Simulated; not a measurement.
**Co2Ge: a sublattice displacement scan**

Aim: for Co2Ge, measure how stiffly every Co atom is held.

Computed with an electronic-structure code (DFT PBEsol, scalar-relativistic, plane waves, PAW, unless a step's input says otherwise).

2 further runs of the same task are left out: 2 set aside as unsound or not needed.

### 1 The structure to begin with

The structure is hexagonal, space group P6_3/mmc (No. 194). Conventional cell: a = 3.947 Å, b = 3.947 Å, c = 4.932 Å, α = 90.00°, β = 90.00°, γ = 120.00°. Co (site symmetry -6m2) has 5 Ge at 2.28 to 2.47 Å and 6 Co at 2.59 Å as nearest neighbours. Co (site symmetry -3m) is surrounded by 8 Co at 2.47 to 2.59 Å and 6 Ge at 2.59 Å. Ge (site symmetry -6m2) has 11 Co at 2.28 to 2.59 Å as nearest neighbours.

As a file:

```
CELL_PARAMETERS angstrom
3.94742 0.00000 0.00000
-1.97371 3.41856 0.00000
0.00000 0.00000 4.93151
ATOMIC_POSITIONS crystal
Co 0.66667 0.33333 0.25000
Co 0.00000 0.00000 0.50000
Co 0.00000 0.00000 0.00000
Co 0.33333 0.66667 0.75000
Ge 0.33333 0.66667 0.25000
Ge 0.66667 0.33333 0.75000
```

It goes back to an entry of the Materials Project.

It is the result of an earlier relaxation at this level (volume 11.09 Å³/atom; gap on the mesh: none (metal)).

### 2 Zero of energy

The reference gives a free energy of -28879.9288 eV, pressure 0.06 GPa, largest force 0.000 eV/Å and gap on the mesh none (metal). It was computed beforehand with the settings of the runs below.

### 3 The scan: a sublattice displacement scan

Every Co atom is moved by x along the Cartesian unit vector (0.000, 1.000, 0.000); the cell and all other atoms stay fixed. Forces below are components along that vector, summed over the moved atoms.

### 4 x = -0.300 Å

File input.yaml:

```yaml
crystal:
  lattice:
    - [3.9474182888, 0.0, 0.0]
    - [-1.9737091444, 3.4185645174, 0.0]
    - [0.0, 0.0, 4.9315108733]
  atoms:
    - { symbol: Co, position: [0.6227886005, 0.2455772011, 0.25] }
    - { symbol: Co, position: [-0.0438780661, -0.0877561323, 0.5] }
    - { symbol: Co, position: [-0.0438780661, -0.0877561323, 0.0] }
    - { symbol: Co, position: [0.2894552672, 0.5789105344, 0.75] }
    - { symbol: Ge, position: [0.3333333333, 0.6666666667, 0.25] }
    - { symbol: Ge, position: [0.6666666667, 0.3333333333, 0.75] }
basis:
  ecutwfc: 420
kpoints:
  mp_grid: { grid: [12, 12, 10] }
hamiltonian:
  xc: pbesol
scf:
  occupations: { method: gaussian, width: 0.15 }
output:
  forces: true
  stress: true
  eigenvalues: true
```

Run with:

```sh
$ dft run input.yaml --threads 1 --pin off --max-ram 2560MiB --backend cpu --events-out ev --progress --plain --runs-dir out
```

Standard output:

```text
Warning: RAYON_NUM_THREADS=1 ignored (pool sized by the plan → 1); use --threads N
Engine: dft, x86_64-unknown-linux-gnu
Pseudopotentials: kind: paw
Pseudopotential: Co, paw, valence charge 17, recommended cutoff 420 eV (normal), Co.paw
Pseudopotential: Ge, paw, valence charge 14, recommended cutoff 420 eV (normal), Ge.paw
Functional definition: PBEsol
  exchange = pbesol_x
  correlation = pbesol_c
Crystal: 6 atoms, lattice volume = 66.548 Å³
Basis set: ecut = 420 eV, 1313 PW (Γ), exchange–correlation on 54×54×72 points (8 copies of the dense FFT grid, shifted against one another)
Bands: 58, of which v1, the nominal top of the filled ones, is band 48 counted from 1 (47 counted from 0)
Symmetry: 4 space group operations
Space group: Amm2 (ITA 38), of the structure as read, at distance tolerance 4.1e-5 Å
k-points: 258 of 1440 (time reversal used)
Non-local potential: Co, projectors of the file, l = 0: 3, l = 1: 2, l = 2: 3, l = 3: 1
Non-local potential: Ge, projectors of the file, l = 0: 2, l = 1: 2, l = 2: 3, l = 3: 1
PAW form: soft (Blöchl's): semilocal exchange-correlation on the pseudo side does not see the compensation charge
PAW frozen core: Co, regenerated for the run's functional, and the local potential with it (the file was generated under x = pbe(κ = 0.804, μ = 0.2195149727645171), c = pbe(β = 0.06672455060314922))
PAW frozen core: Ge, regenerated for the run's functional, and the local potential with it (the file was generated under x = pbe(κ = 0.804, μ = 0.2195149727645171), c = pbe(β = 0.06672455060314922))
PAW one-centre angular grid: Co, 590 points (default); XC on 64 Gauss nodes
PAW one-centre angular grid: Ge, 590 points (default); XC on 64 Gauss nodes
Initial density: superposition of atomic densities (neutral atoms: chi_scale 0, normalization atom), corrected by the library's trained network
Initial wavefunctions: pseudopotential atomic-orbital guess
Functional: x = pbesol(κ = 0.804, μ = 0.12345679012345678), c = pbesol(β = 0.046)
SCF iter   1: F=—  HF=-28878.700587 eV  |F-HF|=—  |Δ(HF+E_count)|=         —  Δρ=2.58e-2  dr2=2.50e-1  ethr=1.77e-3  ⟨swp⟩=5.6  Hψ=48260  notcnv=0  defer=52
preconditioner: auto → Kerker (q_TF=auto, 2.900 Å⁻¹)  [metal: Δε(μ)=0.002 eV  Ē_g=13.724 eV  σ=0.150 eV  W_gap=0.01  n_scr=22 (ndim 8)  ℏωp=36.4 eV  f_vac=0.000  D(μ)=5.85/eV (n_scr^D=72)]
SCF iter   2: F=—  HF=-28878.666964 eV  |F-HF|=—  |Δ(HF+E_count)|=   3.36e-2  Δρ=8.02e-3  dr2=2.98e-2  ethr=2.61e-4  ⟨swp⟩=2.9  Hψ=23639  notcnv=0  defer=635
SCF iter   3: F=—  HF=-28878.663526 eV  |F-HF|=—  |Δ(HF+E_count)|=   3.44e-3  Δρ=2.10e-3  dr2=2.74e-3  ethr=3.11e-5  ⟨swp⟩=1.1  Hψ=14255  notcnv=0  defer=635
SCF iter   4: F=—  HF=-28878.663173 eV  |F-HF|=—  |Δ(HF+E_count)|=   3.53e-4  Δρ=4.59e-4  dr2=1.37e-4  ethr=2.85e-6  ⟨swp⟩=2.2  Hψ=20791  notcnv=0  defer=635
SCF iter   5: F=—  HF=-28878.663177 eV  |F-HF|=—  |Δ(HF+E_count)|=   4.09e-6  Δρ=2.73e-4  dr2=2.60e-5  ethr=1.42e-7  ⟨swp⟩=2.0  Hψ=22233  notcnv=0  defer=635
SCF iter   6: F=—  HF=-28878.663160 eV  |F-HF|=—  |Δ(HF+E_count)|=   1.72e-5  Δρ=9.51e-5  dr2=4.87e-6  ethr=2.71e-8  ⟨swp⟩=2.0  Hψ=20442  notcnv=0  defer=635
SCF iter   7: F=—  HF=-28878.663159 eV  |F-HF|=—  |Δ(HF+E_count)|=   1.17e-6  Δρ=4.07e-5  dr2=1.43e-6  ethr=5.07e-9  ⟨swp⟩=2.0  Hψ=19731  notcnv=0  defer=635
SCF iter   8: F=-28878.663158 eV  HF=-28878.663158 eV  |F-HF|=8.94e-8  |Δ(HF+E_count)|=   3.07e-7  Δρ=1.37e-5  dr2=9.39e-8  ethr=1.04e-10  ⟨swp⟩=7.2  Hψ=67097  notcnv=0
SCF 1 converged in 8 iterations: F = -28878.663158 eV  dr2 = 9.39e-8
SCF converged after 8 iterations
Free energy (F): -28878.663158 eV
Harris-Foulkes:  -28878.663158 eV  (|F-HF|=8.94e-8)
Internal energy: -28878.594727 eV  (E = F + TS)
E sigma→0 (E₀):  -28878.628943 eV
Entropy (-TS):   -0.068431 eV (-11.405 meV/atom)
Fermi energy:    18.713665 eV
--- Per-component energies (eV) ---
  E_band       = -964.894556
  E_kinetic    = 2060.716918
  E_local      = -15180.392137  (includes V_loc(G=0)·N_el)
  E_nonlocal   = 2688.052014
  E_hartree    = 6514.927563
  E_xc         = -787.350988
  E_vxc        = -956.168179  (∫ρ·V_xc dr)
  E_paw        = -9906.397252  (= ΣΔE_a)
  E_vpaw       = -2606.964501  (= ΣTr[D̂ρ^β])
  E_aug_tail   = 0.000904  (compensation charges beyond the density's cutoff)
  E_ewald      = -14270.741299
  E_core_change = 2.589549  (= ΣΔE_core)
  E_smearing   = -0.068431  (= −TS)
  E_closure    = 0.000000  (closes the sum)
  Σ components = -28878.663158   (vs F -28878.663158, Δ=0.00e0)
--- Forces (eV/Å), atoms counted from 1 ---
  atom   1  Co     0.00000000     5.33900954     0.00000000
  atom   2  Co     0.00000000     1.03486061    -0.14410406
  atom   3  Co    -0.00000000     1.03486061     0.14410406
  atom   4  Co     0.00000000     1.83653819     0.00000000
  atom   5  Ge     0.00000000    -5.86168136     0.00000000
  atom   6  Ge     0.00000000    -3.38378514     0.00000000
  max |Σ_I F_I| component: 1.98e-4 eV/Å
--- Stress (GPa, compression-positive) ---
        7.546558       0.000000       0.000000
        0.000000      20.744658       0.000000
        0.000000       0.000000       1.303078
  P = ⅓ Tr σ = 9.8648 GPa (98.648 kbar)
--- Band table (eV; the first three rows and the last of 258) ---
  k-point 0: bands = ["-75.6053", "-75.5904", "-75.5697", "-75.5620", "-39.2568", "-39.2041", "-39.1679", "-39.0889", "-39.0704", "-39.0344", "-39.0191", "-39.0069", "-38.9510", "-38.9438", "-38.9349", "-38.9220", "-5.7604", "-5.7196", "-5.7122", "-5.6914", "-5.6893", "-5.6804", "-5.6711", "-5.6710", "-5.6597", "-5.6464", "5.8106", "9.8929", "12.6210", "13.9992", "14.1571", "15.1742", "15.3346", "15.5350", "15.5703", "15.6926", "16.0153", "16.0871", "17.5051", "17.5264", "17.7489", "18.1521", "18.2147", "18.2399", "18.2779", "18.5583", "19.0088", "19.0105", "19.7640", "21.2635", "21.9795", "22.3350", "22.6746", "22.6764", "22.7096", "23.9145", "24.4019", "24.9552"]
  k-point 1: bands = ["-75.6049", "-75.5907", "-75.5696", "-75.5623", "-39.2521", "-39.2041", "-39.1678", "-39.0910", "-39.0703", "-39.0371", "-39.0189", "-39.0069", "-38.9516", "-38.9440", "-38.9347", "-38.9219", "-5.7602", "-5.7191", "-5.7118", "-5.6925", "-5.6880", "-5.6812", "-5.6719", "-5.6697", "-5.6596", "-5.6466", "5.8717", "9.6683", "12.7968", "14.0109", "14.1852", "15.0809", "15.2336", "15.5217", "15.6833", "15.7661", "16.0247", "16.0916", "17.5448", "17.5658", "17.7023", "18.1423", "18.2207", "18.2324", "18.2834", "18.5347", "18.9775", "18.9789", "19.8748", "21.2784", "22.0082", "22.1129", "22.4639", "22.7457", "22.9517", "24.0734", "24.3460", "24.9758"]
  k-point 2: bands = ["-75.6037", "-75.5915", "-75.5692", "-75.5630", "-39.2387", "-39.2038", "-39.1677", "-39.0983", "-39.0699", "-39.0438", "-39.0186", "-39.0070", "-38.9531", "-38.9444", "-38.9340", "-38.9216", "-5.7596", "-5.7178", "-5.7107", "-5.6937", "-5.6864", "-5.6834", "-5.6717", "-5.6684", "-5.6592", "-5.6473", "6.0538", "9.1387", "13.1807", "14.0456", "14.2757", "14.8930", "15.0464", "15.5772", "15.8185", "15.8733", "16.0532", "16.1062", "17.5756", "17.6601", "17.6775", "18.1227", "18.2187", "18.2304", "18.2928", "18.4185", "18.8862", "18.8870", "20.2032", "21.3615", "21.6298", "22.0811", "22.5440", "22.8585", "23.1386", "24.1878", "24.2135", "25.1734"]
  k-point 257: bands = ["-75.5926", "-75.5908", "-75.5720", "-75.5718", "-39.2119", "-39.2004", "-39.1610", "-39.1270", "-39.0821", "-39.0753", "-39.0099", "-38.9867", "-38.9569", "-38.9482", "-38.9296", "-38.9169", "-5.7570", "-5.7118", "-5.7000", "-5.6962", "-5.6866", "-5.6816", "-5.6739", "-5.6712", "-5.6676", "-5.6564", "8.8716", "8.9466", "12.2693", "12.4505", "13.8753", "14.2239", "15.0633", "15.4259", "16.1520", "16.3440", "16.3921", "16.5350", "16.9190", "16.9709", "17.4418", "17.4673", "17.7172", "17.8915", "18.0397", "18.0868", "18.2597", "18.3207", "19.0320", "19.0575", "19.5908", "19.6376", "23.6006", "24.6817", "25.1218", "26.4468", "26.9836", "27.1201"]
```

It took 42 s on 1 thread of Intel Xeon 6975P-C (Granite Rapids), shared host; peak memory 0.96 GiB.

### 5 Point x = 0.225 Å

File input.yaml:

```yaml
crystal:
  lattice:
    - [3.9474182888, 0.0, 0.0]
    - [-1.9737091444, 3.4185645174, 0.0]
    - [0.0, 0.0, 4.9315108733]
  atoms:
    - { symbol: Co, position: [0.6995752163, 0.3991504325, 0.25] }
    - { symbol: Co, position: [0.0329085496, 0.0658170992, 0.5] }
    - { symbol: Co, position: [0.0329085496, 0.0658170992, 0.0] }
    - { symbol: Co, position: [0.3662418829, 0.7324837659, 0.75] }
    - { symbol: Ge, position: [0.3333333333, 0.6666666667, 0.25] }
    - { symbol: Ge, position: [0.6666666667, 0.3333333333, 0.75] }
basis:
  ecutwfc: 420
kpoints:
  mp_grid: { grid: [12, 12, 10] }
hamiltonian:
  xc: pbesol
scf:
  occupations: { method: gaussian, width: 0.15 }
output:
  forces: true
  stress: true
  eigenvalues: true
```

Run with:

```sh
$ dft run input.yaml --threads 1 --pin off --max-ram 2560MiB --backend cpu --events-out ev --progress --plain --runs-dir out
```

Standard output:

```text
Warning: RAYON_NUM_THREADS=1 ignored (pool sized by the plan → 1); use --threads N
[... 7 set-up lines as earlier in the session ...]
Crystal: 6 atoms, lattice volume = 66.548 Å³
Basis set: ecut = 420 eV, 1313 PW (Γ), exchange–correlation on 54×54×72 points (8 copies of the dense FFT grid, shifted against one another)
Bands: 58, of which v1, the nominal top of the filled ones, is band 48 counted from 1 (47 counted from 0)
[... 2 set-up lines as earlier in the session ...]
k-points: 258 of 1440 (time reversal used)
[... 10 set-up lines as earlier in the session ...]
SCF iter   1: F=—  HF=-28879.283465 eV  |F-HF|=—  |Δ(HF+E_count)|=         —  Δρ=2.56e-2  dr2=2.44e-1  ethr=1.77e-3  ⟨swp⟩=5.6  Hψ=47950  notcnv=0  defer=51
preconditioner: auto → Kerker (q_TF=auto, 2.900 Å⁻¹)  [metal: Δε(μ)=0.001 eV  Ē_g=13.698 eV  σ=0.150 eV  W_gap=0.00  n_scr=22 (ndim 8)  ℏωp=36.4 eV  f_vac=0.000  D(μ)=5.84/eV (n_scr^D=72)]
SCF iter   2: F=—  HF=-28879.249881 eV  |F-HF|=—  |Δ(HF+E_count)|=   3.36e-2  Δρ=7.83e-3  dr2=2.82e-2  ethr=2.54e-4  ⟨swp⟩=2.9  Hψ=23576  notcnv=0  defer=630
SCF iter   3: F=—  HF=-28879.246593 eV  |F-HF|=—  |Δ(HF+E_count)|=   3.29e-3  Δρ=2.08e-3  dr2=2.67e-3  ethr=2.94e-5  ⟨swp⟩=1.1  Hψ=14253  notcnv=0  defer=630
SCF iter   4: F=—  HF=-28879.246238 eV  |F-HF|=—  |Δ(HF+E_count)|=   3.56e-4  Δρ=4.53e-4  dr2=1.32e-4  ethr=2.79e-6  ⟨swp⟩=2.2  Hψ=20898  notcnv=0  defer=630
SCF iter   5: F=—  HF=-28879.246245 eV  |F-HF|=—  |Δ(HF+E_count)|=   6.81e-6  Δρ=2.69e-4  dr2=2.42e-5  ethr=1.37e-7  ⟨swp⟩=2.0  Hψ=22306  notcnv=0  defer=630
SCF iter   6: F=—  HF=-28879.246216 eV  |F-HF|=—  |Δ(HF+E_count)|=   2.85e-5  Δρ=8.15e-5  dr2=3.83e-6  ethr=2.52e-8  ⟨swp⟩=2.0  Hψ=20590  notcnv=0  defer=630
SCF iter   7: F=—  HF=-28879.246215 eV  |F-HF|=—  |Δ(HF+E_count)|=   1.01e-6  Δρ=3.93e-5  dr2=1.15e-6  ethr=3.99e-9  ⟨swp⟩=2.2  Hψ=20753  notcnv=0  defer=630
SCF iter   8: F=-28879.246215 eV  HF=-28879.246215 eV  |F-HF|=7.69e-8  |Δ(HF+E_count)|=   2.39e-7  Δρ=1.32e-5  dr2=7.95e-8  ethr=1.04e-10  ⟨swp⟩=7.2  Hψ=64573  notcnv=0
SCF 1 converged in 8 iterations: F = -28879.246215 eV  dr2 = 7.95e-8
SCF converged after 8 iterations
Free energy (F): -28879.246215 eV
Harris-Foulkes:  -28879.246215 eV  (|F-HF|=7.69e-8)
Internal energy: -28879.177782 eV  (E = F + TS)
E sigma→0 (E₀):  -28879.211998 eV
Entropy (-TS):   -0.068432 eV (-11.405 meV/atom)
Fermi energy:    18.729756 eV
--- Per-component energies (eV) ---
  E_band       = -962.568615
  E_kinetic    = 2058.835096
  E_local      = -15101.003182  (includes V_loc(G=0)·N_el)
  E_nonlocal   = 2686.419088
  E_hartree    = 6476.924675
  E_xc         = -786.851396
  E_vxc        = -955.539823  (∫ρ·V_xc dr)
  E_paw        = -9905.390970  (= ΣΔE_a)
  E_vpaw       = -2605.135448  (= ΣTr[D̂ρ^β])
  E_aug_tail   = 0.000968  (compensation charges beyond the density's cutoff)
  E_ewald      = -14310.701611
  E_core_change = 2.589549  (= ΣΔE_core)
  E_smearing   = -0.068432  (= −TS)
  E_closure    = 0.000000  (closes the sum)
  Σ components = -28879.246215   (vs F -28879.246215, Δ=0.00e0)
--- Forces (eV/Å), atoms counted from 1 ---
  atom   1  Co     0.00000000    -1.54593387     0.00000000
  atom   2  Co     0.00000000    -0.71938141     0.05940586
  atom   3  Co    -0.00000000    -0.71938141    -0.05940586
  atom   4  Co     0.00000000    -3.41239653     0.00000000
  atom   5  Ge     0.00000000     2.54307369     0.00000000
  atom   6  Ge     0.00000000     3.85416894     0.00000000
  max |Σ_I F_I| component: 1.49e-4 eV/Å
--- Stress (GPa, compression-positive) ---
        4.349968       0.000000       0.000000
        0.000000      11.393407       0.000000
        0.000000       0.000000       0.679400
  P = ⅓ Tr σ = 5.4743 GPa (54.743 kbar)
--- Band table (eV; the first three rows and the last of 258) ---
  k-point 0: bands = ["-75.5870", "-75.5704", "-75.5522", "-75.5463", "-39.2383", "-39.1372", "-39.1198", "-39.0741", "-39.0603", "-39.0189", "-39.0067", "-38.9990", "-38.9334", "-38.9285", "-38.9183", "-38.9108", "-5.7188", "-5.6991", "-5.6882", "-5.6743", "-5.6555", "-5.6535", "-5.6488", "-5.6471", "-5.6428", "-5.6328", "5.8276", "9.9654", "12.6310", "14.0292", "14.1187", "15.2466", "15.3711", "15.5580", "15.6273", "15.7183", "16.0534", "16.0957", "17.5379", "17.5498", "17.7573", "18.2070", "18.2570", "18.2792", "18.3160", "18.5709", "19.0326", "19.0338", "19.7754", "21.4481", "22.1497", "22.3573", "22.5160", "22.6783", "22.6883", "23.8875", "24.2344", "24.6658"]
  k-point 1: bands = ["-75.5865", "-75.5707", "-75.5522", "-75.5466", "-39.2336", "-39.1371", "-39.1197", "-39.0760", "-39.0601", "-39.0221", "-39.0068", "-38.9992", "-38.9336", "-38.9285", "-38.9182", "-38.9108", "-5.7183", "-5.6987", "-5.6877", "-5.6740", "-5.6566", "-5.6539", "-5.6495", "-5.6457", "-5.6429", "-5.6326", "5.8890", "9.7324", "12.8209", "14.0422", "14.1424", "15.1528", "15.2584", "15.5323", "15.7484", "15.8040", "16.0608", "16.1006", "17.5779", "17.5896", "17.7058", "18.2017", "18.2527", "18.2820", "18.3188", "18.5497", "19.0013", "19.0024", "19.8846", "21.4633", "22.1066", "22.1792", "22.4515", "22.7288", "22.8432", "24.0178", "24.1759", "24.7274"]
  k-point 2: bands = ["-75.5852", "-75.5717", "-75.5519", "-75.5472", "-39.2200", "-39.1369", "-39.1195", "-39.0824", "-39.0592", "-39.0303", "-39.0069", "-38.9995", "-38.9341", "-38.9286", "-38.9180", "-38.9107", "-5.7172", "-5.6976", "-5.6860", "-5.6729", "-5.6597", "-5.6553", "-5.6492", "-5.6441", "-5.6425", "-5.6324", "6.0721", "9.1891", "13.2377", "14.0814", "14.2207", "14.9546", "15.0554", "15.5708", "15.8919", "15.9261", "16.0852", "16.1168", "17.5708", "17.6921", "17.7023", "18.1904", "18.2437", "18.2868", "18.3245", "18.4373", "18.9101", "18.9110", "20.2138", "21.5467", "21.6514", "22.2530", "22.5416", "22.8570", "23.0220", "24.0352", "24.0404", "25.0365"]
  k-point 257: bands = ["-75.5724", "-75.5713", "-75.5560", "-75.5559", "-39.1668", "-39.1603", "-39.1281", "-39.0965", "-39.0676", "-39.0634", "-38.9994", "-38.9801", "-38.9391", "-38.9333", "-38.9130", "-38.9031", "-5.7121", "-5.6906", "-5.6728", "-5.6692", "-5.6611", "-5.6583", "-5.6527", "-5.6498", "-5.6471", "-5.6449", "8.9083", "8.9699", "12.3109", "12.4560", "13.9180", "14.1784", "15.1382", "15.4298", "16.2169", "16.3984", "16.4173", "16.5384", "16.9438", "16.9864", "17.4697", "17.4979", "17.7836", "17.9204", "18.0609", "18.0891", "18.2831", "18.3275", "19.0468", "19.0538", "19.6016", "19.6363", "23.7371", "24.5681", "25.3235", "26.3884", "26.9505", "27.0151"]
```

Run time: 42 s. Hardware: 1 thread of Intel Xeon 6975P-C (Granite Rapids), shared host; peak memory 0.95 GiB.

(Continued in part 2 of 2.)
